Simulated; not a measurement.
A first try at a formation energy from the elements of GdIn3 and its elements, using the program's Python interface.

Script `formation.py`:
```python
"""Is GdIn3 bound against its elements, after relaxing cells and atoms."""

from collections import Counter
import warnings

import dft as az
import numpy as np

POLARISED = {"GdIn3", "Gd"}


def solve(name, crystal):
    calc = (
        crystal.calculation()
        .functional(az.Functional.PBESOL)
        .basis(16 * az.Ha)
        .kpoints(spacing=0.33)
        .occupations("fixed", width=0.1)
        .stress()
    )
    if name in POLARISED:
        calc = calc.spin("collinear")
    calc = calc.relax(force_tolerance=0.01, max_steps=30, cell=True)
    return calc.run()


def counts(outcome):
    return Counter(site.symbol for site in outcome.lattice.sites)

def formation_energy(outcome, mu):
    n = counts(outcome)
    return (outcome.report["energy_sigma0_ev"] - sum(k * mu[element] for element, k in n.items())) / sum(n.values())


def volume_per_atom(outcome):
    return abs(np.linalg.det(outcome.lattice.cell_ang)) / len(outcome.lattice.sites)


def main() -> None:
    warnings.simplefilter("ignore", az.DeckWarning)

    phases = {}
    gdin3 = (
        az.Lattice.cubic(4.63934)
        .space_group(221)
        .atom("Gd", [0.0, 0.0, 0.0])
        .atom("In", [0.5, 0.0, 0.5])
        .moments(Gd=7.0)
    )
    phases["GdIn3"] = gdin3
    gd = (
        az.Lattice.of([3.636, 0.0, 0.0], [-1.818, 3.14887, 0.0], [0.0, 0.0, 5.7826])
        .atom("Gd", [1 / 3, 2 / 3, 0.25])
        .atom("Gd", [2 / 3, 1 / 3, 0.75])
        .moments(Gd=7.0)
    )
    phases["Gd"] = gd
    in_cell = (
        az.Lattice.of([-1.62547, 1.62547, 2.4737], [1.62547, -1.62547, 2.4737], [1.62547, 1.62547, -2.4737])
        .atom("In", [0.0, 0.0, 0.0])
    )
    phases["In"] = in_cell

    done = {name: solve(name, crystal) for name, crystal in phases.items()}

    # energy of one atom in its reference phase
    references = {"Gd": "Gd", "In": "In"}
    mu = {element: done[name].report["energy_sigma0_ev"] / len(done[name].lattice.sites) for element, name in references.items()}

    target = done["GdIn3"]
    heat = formation_energy(target, mu)
    rows = [(name, len(o.lattice.sites), volume_per_atom(o), formation_energy(o, mu)) for name, o in done.items()]
    print("| phase | atoms | V (A^3/atom) | E_form (eV/atom) |")
    print("| --- | --- | --- | --- |")
    for row in rows:
        print(f"| {row[0]} | {row[1]:d} | {row[2]:.3f} | {row[3]:.4f} |")


if __name__ == "__main__":
    main()
```

Output of `python formation.py`:
```text
Traceback (most recent call last):
  File "formation.py", line 80, in <module>
    main()
    ~~~~^^
  File "formation.py", line 64, in main
    done = {name: solve(name, crystal) for name, crystal in phases.items()}
                  ~~~~~^^^^^^^^^^^^^^^
  File "formation.py", line 24, in solve
    return calc.run()
           ~~~~~~~~^^
  ...
dft.RefusalError: inconsistent input (scf.occupations.method, magnetization): a σ = 0 step fill (method: fixed, or a smearing width below the step floor) cannot realise an odd electron count (57) without a locked total moment — the per-k integer fill puts the same N_el/2 bands in each spin channel; set magnetization.spin_polarized: true with magnetization.spin_locking.lock_magnetization: hard and an odd magnetization.initial_magnetization (the unpaired electron then fills one channel), or use a smearing method with a finite width, such as fermi_dirac
```
(Library frames cut from the traceback.)

Find the fault and give the corrected script.

Mended:

```diff
--- before
+++ after
@@ -17,3 +17,3 @@
         .kpoints(spacing=0.33)
-        .occupations("fixed", width=0.1)
+        .occupations("cold", width=0.05)
         .stress()
```

With that change:

`python formation.py` gives:
```text
| phase | atoms | V (A^3/atom) | E_form (eV/atom) |
| --- | --- | --- | --- |
| GdIn3 | 4 | 23.928 | -0.5123 |
| Gd | 2 | 31.089 | 0.0000 |
| In | 1 | 25.520 | 0.0000 |
```

Notes:
- Open f shells: without a Hubbard U, without spin-orbit coupling; the state reached hangs on the start and needn't be the lowest.
- For the metals among these phases the mesh is modest: differences between phases can be off by up to 40 meV an atom.
- The cells come from databases of deposited and of computed structures, and not all need be stable phases.
- The compound is the structure given, not necessarily its lowest; energies are at zero temperature, with no correction for gases. Magnetic phases start from parallel moments and may not end in their lowest magnetic state. A semilocal functional's error on such energies is often 0.05 to 0.1 eV an atom, and 0.1 to 0.3 eV against gases such as O2 or F2.
- Run time: 98 s on 1 thread of Arm Neoverse N1, with other jobs on the host, peak memory 0.49 GiB.
